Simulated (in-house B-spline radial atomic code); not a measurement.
**He: ionisation energy by several methods**

Aim: the ionisation energy of He by several methods, each as the difference of two self-consistent energies (He and the next ion, 1s1).

The numbers are computed with in-house B-spline radial atomic code version 1 (scalar-relativistic (X2C), several functionals, spin-polarised; spherical all-electron atom at the radial basis limit), except any that are marked as measured or tabulated.

**Measured values to compare with.**

From NIST Atomic Spectra Database: ionisation energy of He 24.5874 eV.

The results are compared with them further down.

## (1) The atom as given

```
element       : helium (Z = 2)
charge        : 0
electrons     : 2
configuration : 1s2
nucleus       : Gaussian, rms radius 1.675 fm
```

Where spins are not typed, each open shell is filled with up spins first.

## (2) revTPSS, a meta-GGA

Settings of the run:

```ini
Z = 2
electrons = 2.0
configuration = 1s2
hamiltonian = x2c
method = revtpss,revtpss
spin_polarised = True
nucleus = gauss
rms_radius = 1.6755
mass_number = 4
atomic_mass = 4.00260325413
speed_of_light = 137.035999084
```

Results of the run (chosen fields of its result record, rounded):

```text
{
  "status": "converged",
  "scf [iteration, energy, orbital gradient]": [
    [1, -2.91153729341, 0.0044],
    [2, -2.91213980825, 0.000502],
    [3, -2.91215765155, 0.000182],
    [4, -2.91215981476, 7.38e-05],
    [5, -2.9121601336, 2.19e-05],
    [6, -2.9121601602, 1.45e-06],
    [7, -2.91216016034, 2.39e-08]
  ],
  "energy [hartree]": {"total": -2.91216016034, "kinetic": 2.87055646439, "nuclear": -6.7554903689, "coulomb": 2.04692119085, "xc": -1.07414744668},
  "orbitals [hartree, bohr; up spins, the down spins are equal]": [
    ["name", "occ", "eps", "<r>", "<r^2>", "<1/r>", "r_max"],
    ["1s up", 1.0, -0.60520121, 0.93279, 1.2104, 1.689, 0.56562]
  ],
  "sum_r [bohr^k]": {"-1": 3.378041, "1": 1.865584, "2": 2.420722},
  "radius_at_0.001 [bohr]": 2.52,
  "radius_enclosing [bohr]": {"0.5": 0.7985, "0.9": 1.687, "0.99": 2.811},
  "slater [hartree]": {"F0(1s up,1s up)": 1.0235, "F0(1s up,1s down)": 1.0235, "F0(1s down,1s down)": 1.0235},
  "ionisation_energy [hartree]": 0.911906833
}
```

It took 0.16 s on 1 thread, shared host.

The run also solves the next ion with the same method; the record keeps the difference, ionisation_energy. radius_at_0.001 is where the density falls to 0.001 electrons per bohr³. Meta-GGA runs start from a PBE run whose iterations are not counted.

Radial density 4πr²n(r) and radial functions P(r) = rR(r):

```
r (bohr)    4πr²n  1s down
  0.0303  0.03727   0.1365
  0.0388  0.05905   0.1718
  0.0496  0.09243   0.2150
  0.0634   0.1429   0.2673
  0.0811   0.2181   0.3302
   0.104   0.3276   0.4047
   0.133   0.4782   0.4889
   0.170   0.6763   0.5815
   0.217   0.9190   0.6778
   0.278    1.195   0.7730
   0.356    1.463   0.8551
   0.455    1.661   0.9113
   0.582    1.726   0.9290
   0.745    1.608   0.8967
   0.953    1.312   0.8098
    1.22   0.9056   0.6729
    1.56   0.5103   0.5051
    1.99   0.2276   0.3374
    2.55  0.07502   0.1937
    3.26  0.01741   0.0933
```

On the record's full grid the radial density has clear maxima near r = 0.58 bohr.

## (3) OLYP, a GGA

Settings: those of step 2 with these lines changed.

```diff
@@ -4,3 +4,3 @@
 hamiltonian = x2c
-method = revtpss,revtpss
+method = optx,lyp
 spin_polarised = True
```

Results of the run:

```text
{
  "status": "converged",
  "iterations": 7,
  "energy [hartree]": {"total": -2.90773351633, "kinetic": 2.8748750272, "nuclear": -6.7517071812, "coulomb": 2.03407468414, "xc": -1.06497604648},
  "orbitals [hartree, bohr; up spins, the down spins are equal]": [
    ["name", "occ", "eps", "<r>"],
    ["1s up", 1.0, -0.58117129, 0.94454]
  ],
  "sum_r [bohr^k]": {"-1": 3.376154, "1": 1.889087, "2": 2.516828},
  "ionisation_energy [hartree]": 0.9109114
}
```

Wall time 0.1 s (1 thread, shared host).

## (4) r2SCAN, a meta-GGA

Settings: those of step 3 with these lines changed.

```diff
@@ -4,3 +4,3 @@
 hamiltonian = x2c
-method = optx,lyp
+method = r2scan
 spin_polarised = True
```

Results of the run:

```text
{
  "status": "converged",
  "iterations": 7,
  "energy [hartree]": {"total": -2.90506720046, "kinetic": 2.87293088966, "nuclear": -6.75512111738, "coulomb": 2.04198235547, "xc": -1.06485932822},
  "orbitals [hartree, bohr; up spins, the down spins are equal]": [
    ["name", "occ", "eps", "<r>"],
    ["1s up", 1.0, -0.60771364, 0.93583]
  ],
  "sum_r [bohr^k]": {"-1": 3.377859, "1": 1.871655, "2": 2.43873},
  "ionisation_energy [hartree]": 0.904792886
}
```

It took 0.15 s on 1 thread, shared host.

## (5) ωB97X, a range-separated hybrid

Settings: those of step 4 with these lines changed.

```diff
@@ -4,3 +4,3 @@
 hamiltonian = x2c
-method = r2scan
+method = wb97x
 spin_polarised = True
```

Results of the run:

```text
{
  "status": "converged",
  "iterations": 8,
  "energy [hartree]": {"total": -2.90454267168, "kinetic": 2.87291358199, "nuclear": -6.75321841396, "coulomb": 2.03877635685, "exact_exchange": -0.427569424849, "xc": -0.635444771711},
  "orbitals [hartree, bohr; up spins, the down spins are equal]": [
    ["name", "occ", "eps", "<r>"],
    ["1s up", 1.0, -0.76833466, 0.93739]
  ],
  "sum_r [bohr^k]": {"-1": 3.37691, "1": 1.874781, "2": 2.447547},
  "ionisation_energy [hartree]": 0.906003947
}
```

It took 0.18 s on 1 thread, shared host.

## (6) exchange-only LDA

Settings: those of step 5 with these lines changed.

```diff
@@ -4,3 +4,3 @@
 hamiltonian = x2c
-method = wb97x
+method = lda,
 spin_polarised = True
```

Results of the run:

```text
{
  "status": "converged",
  "iterations": 7,
  "energy [hartree]": {"total": -2.72373935221, "kinetic": 2.72393902623, "nuclear": -6.56892878689, "coulomb": 1.97410279386, "xc": -0.85285238541},
  "orbitals [hartree, bohr; up spins, the down spins are equal]": [
    ["name", "occ", "eps", "<r>"],
    ["1s up", 1.0, -0.51696034, 0.97197]
  ],
  "sum_r [bohr^k]": {"-1": 3.284747, "1": 1.943945, "2": 2.654757},
  "ionisation_energy [hartree]": 0.811051582
}
```

Wall time 0.08 s (1 thread, shared host).

## (7) AM05, a GGA

Settings: those of step 6 with these lines changed.

```diff
@@ -4,3 +4,3 @@
 hamiltonian = x2c
-method = lda,
+method = am05
 spin_polarised = True
```

Results of the run:

```text
{
  "status": "converged",
  "iterations": 7,
  "energy [hartree]": {"total": -2.85266622842, "kinetic": 2.79419815922, "nuclear": -6.65817516537, "coulomb": 2.00752259264, "xc": -0.996211814914},
  "orbitals [hartree, bohr; up spins, the down spins are equal]": [
    ["name", "occ", "eps", "<r>"],
    ["1s up", 1.0, -0.56708403, 0.95393]
  ],
  "sum_r [bohr^k]": {"-1": 3.329377, "1": 1.90786, "2": 2.546886},
  "ionisation_energy [hartree]": 0.894859285
}
```

Wall time 0.09 s (1 thread, shared host).

## (8) B97-1, a global hybrid

Settings: those of step 7 with these lines changed.

```diff
@@ -4,3 +4,3 @@
 hamiltonian = x2c
-method = am05
+method = b97_1
 spin_polarised = True
```

Results of the run:

```text
{
  "status": "converged",
  "iterations": 7,
  "energy [hartree]": {"total": -2.90716601422, "kinetic": 2.87725799255, "nuclear": -6.75895715197, "coulomb": 2.04139852666, "exact_exchange": -0.214346845299, "xc": -0.852518536165},
  "orbitals [hartree, bohr; up spins, the down spins are equal]": [
    ["name", "occ", "eps", "<r>"],
    ["1s up", 1.0, -0.65767351, 0.93683]
  ],
  "sum_r [bohr^k]": {"-1": 3.379779, "1": 1.873663, "2": 2.448039},
  "ionisation_energy [hartree]": 0.905084254
}
```

Wall time 0.12 s (1 thread, shared host).

## (9) r2SCAN0, a global hybrid

Settings: those of step 8 with these lines changed.

```diff
@@ -4,3 +4,3 @@
 hamiltonian = x2c
-method = b97_1
+method = r2scan0
 spin_polarised = True
```

Results of the run:

```text
{
  "status": "converged",
  "iterations": 7,
  "energy [hartree]": {"total": -2.90359955227, "kinetic": 2.87141583533, "nuclear": -6.7556402214, "coulomb": 2.04547213909, "exact_exchange": -0.255684017386, "xc": -0.809163287903},
  "orbitals [hartree, bohr; up spins, the down spins are equal]": [
    ["name", "occ", "eps", "<r>"],
    ["1s up", 1.0, -0.68979232, 0.93292]
  ],
  "sum_r [bohr^k]": {"-1": 3.378117, "1": 1.865844, "2": 2.415756},
  "ionisation_energy [hartree]": 0.903399475
}
```

It took 0.16 s on 1 thread, shared host.

## (10) PW91, a GGA

Settings: those of step 9 with these lines changed.

```diff
@@ -4,3 +4,3 @@
 hamiltonian = x2c
-method = r2scan0
+method = pw91,pw91
 spin_polarised = True
```

Results of the run:

```text
{
  "status": "converged",
  "iterations": 7,
  "energy [hartree]": {"total": -2.90011937447, "kinetic": 2.8632293315, "nuclear": -6.73805828443, "coulomb": 2.02926206704, "xc": -1.05455248858},
  "orbitals [hartree, bohr; up spins, the down spins are equal]": [
    ["name", "occ", "eps", "<r>"],
    ["1s up", 1.0, -0.58325047, 0.94496]
  ],
  "sum_r [bohr^k]": {"-1": 3.369331, "1": 1.889911, "2": 2.506597},
  "ionisation_energy [hartree]": 0.903219243
}
```

Run time: 0.09 s. Hardware: 1 thread, shared host.

## (11) BHandHLYP, a global hybrid

Settings: those of step 10 with these lines changed.

```diff
@@ -4,3 +4,3 @@
 hamiltonian = x2c
-method = pw91,pw91
+method = bhandhlyp
 spin_polarised = True
```

Results of the run:

```text
{
  "status": "converged",
  "iterations": 7,
  "energy [hartree]": {"total": -2.90587015109, "kinetic": 2.87261558836, "nuclear": -6.75556554958, "coulomb": 2.04326430119, "exact_exchange": -0.510816075298, "xc": -0.555368415761},
  "orbitals [hartree, bohr; up spins, the down spins are equal]": [
    ["name", "occ", "eps", "<r>"],
    ["1s up", 1.0, -0.76567635, 0.93469]
  ],
  "sum_r [bohr^k]": {"-1": 3.378082, "1": 1.869389, "2": 2.429008},
  "ionisation_energy [hartree]": 0.90835151
}
```

Wall time 0.12 s (1 thread, shared host).

## (12) Results

| method | rung | total energy (hartree) | ΔSCF (eV) | −ε highest (eV) | ΔSCF less tabulated (eV) |
| --- | --- | --- | --- | --- | --- |
| exchange-only LDA | LDA | -2.7237 | 22.070 | 14.067 (1s up) | -2.518 |
| OLYP | GGA | -2.9077 | 24.787 | 15.814 (1s up) | +0.200 |
| AM05 | GGA | -2.8527 | 24.350 | 15.431 (1s up) | -0.237 |
| PW91 | GGA | -2.9001 | 24.578 | 15.871 (1s up) | -0.010 |
| revTPSS | meta-GGA | -2.9122 | 24.814 | 16.468 (1s up) | +0.227 |
| r2SCAN | meta-GGA | -2.9051 | 24.621 | 16.537 (1s up) | +0.033 |
| B97-1 | global hybrid | -2.9072 | 24.629 | 17.896 (1s up) | +0.041 |
| r2SCAN0 | global hybrid | -2.9036 | 24.583 | 18.770 (1s up) | -0.005 |
| BHandHLYP | global hybrid | -2.9059 | 24.718 | 20.835 (1s up) | +0.130 |
| ωB97X | range-separated hybrid | -2.9045 | 24.654 | 20.907 (1s up) | +0.066 |

**Reading.** Against the tabulated ionisation energy, 24.5874 ± 2.5e-08 eV (measured; NIST Atomic Spectra Database), the best here is r2SCAN0 (-0.005 eV) and the worst exchange-only LDA (-2.518 eV, or 10 %). Mean absolute error by rung (exchange-only levels left out): GGA 0.15 eV, meta-GGA 0.13 eV, global hybrid 0.06 eV, range-separated hybrid 0.07 eV. For the semilocal functionals minus the highest level recovers only 63 to 67 % of their own ΔSCF value, a mark of self-interaction.

Members of this set that are not shown: 1 did not converge.

Cost against accuracy (CPU time on one thread of a shared host; * marks runs that also wrote radial tables):

| method | CPU time | miss (eV) |
| --- | --- | --- |
| exchange-only LDA | 0.08 s | -2.518 |
| AM05 | 0.09 s | -0.237 |
| PW91 | 0.09 s | -0.010 |
| OLYP* | 0.1 s | +0.200 |
| B97-1 | 0.12 s | +0.041 |
| BHandHLYP | 0.12 s | +0.130 |
| r2SCAN* | 0.15 s | +0.033 |
| revTPSS* | 0.16 s | +0.227 |
| r2SCAN0 | 0.16 s | -0.005 |
| ωB97X* | 0.18 s | +0.066 |
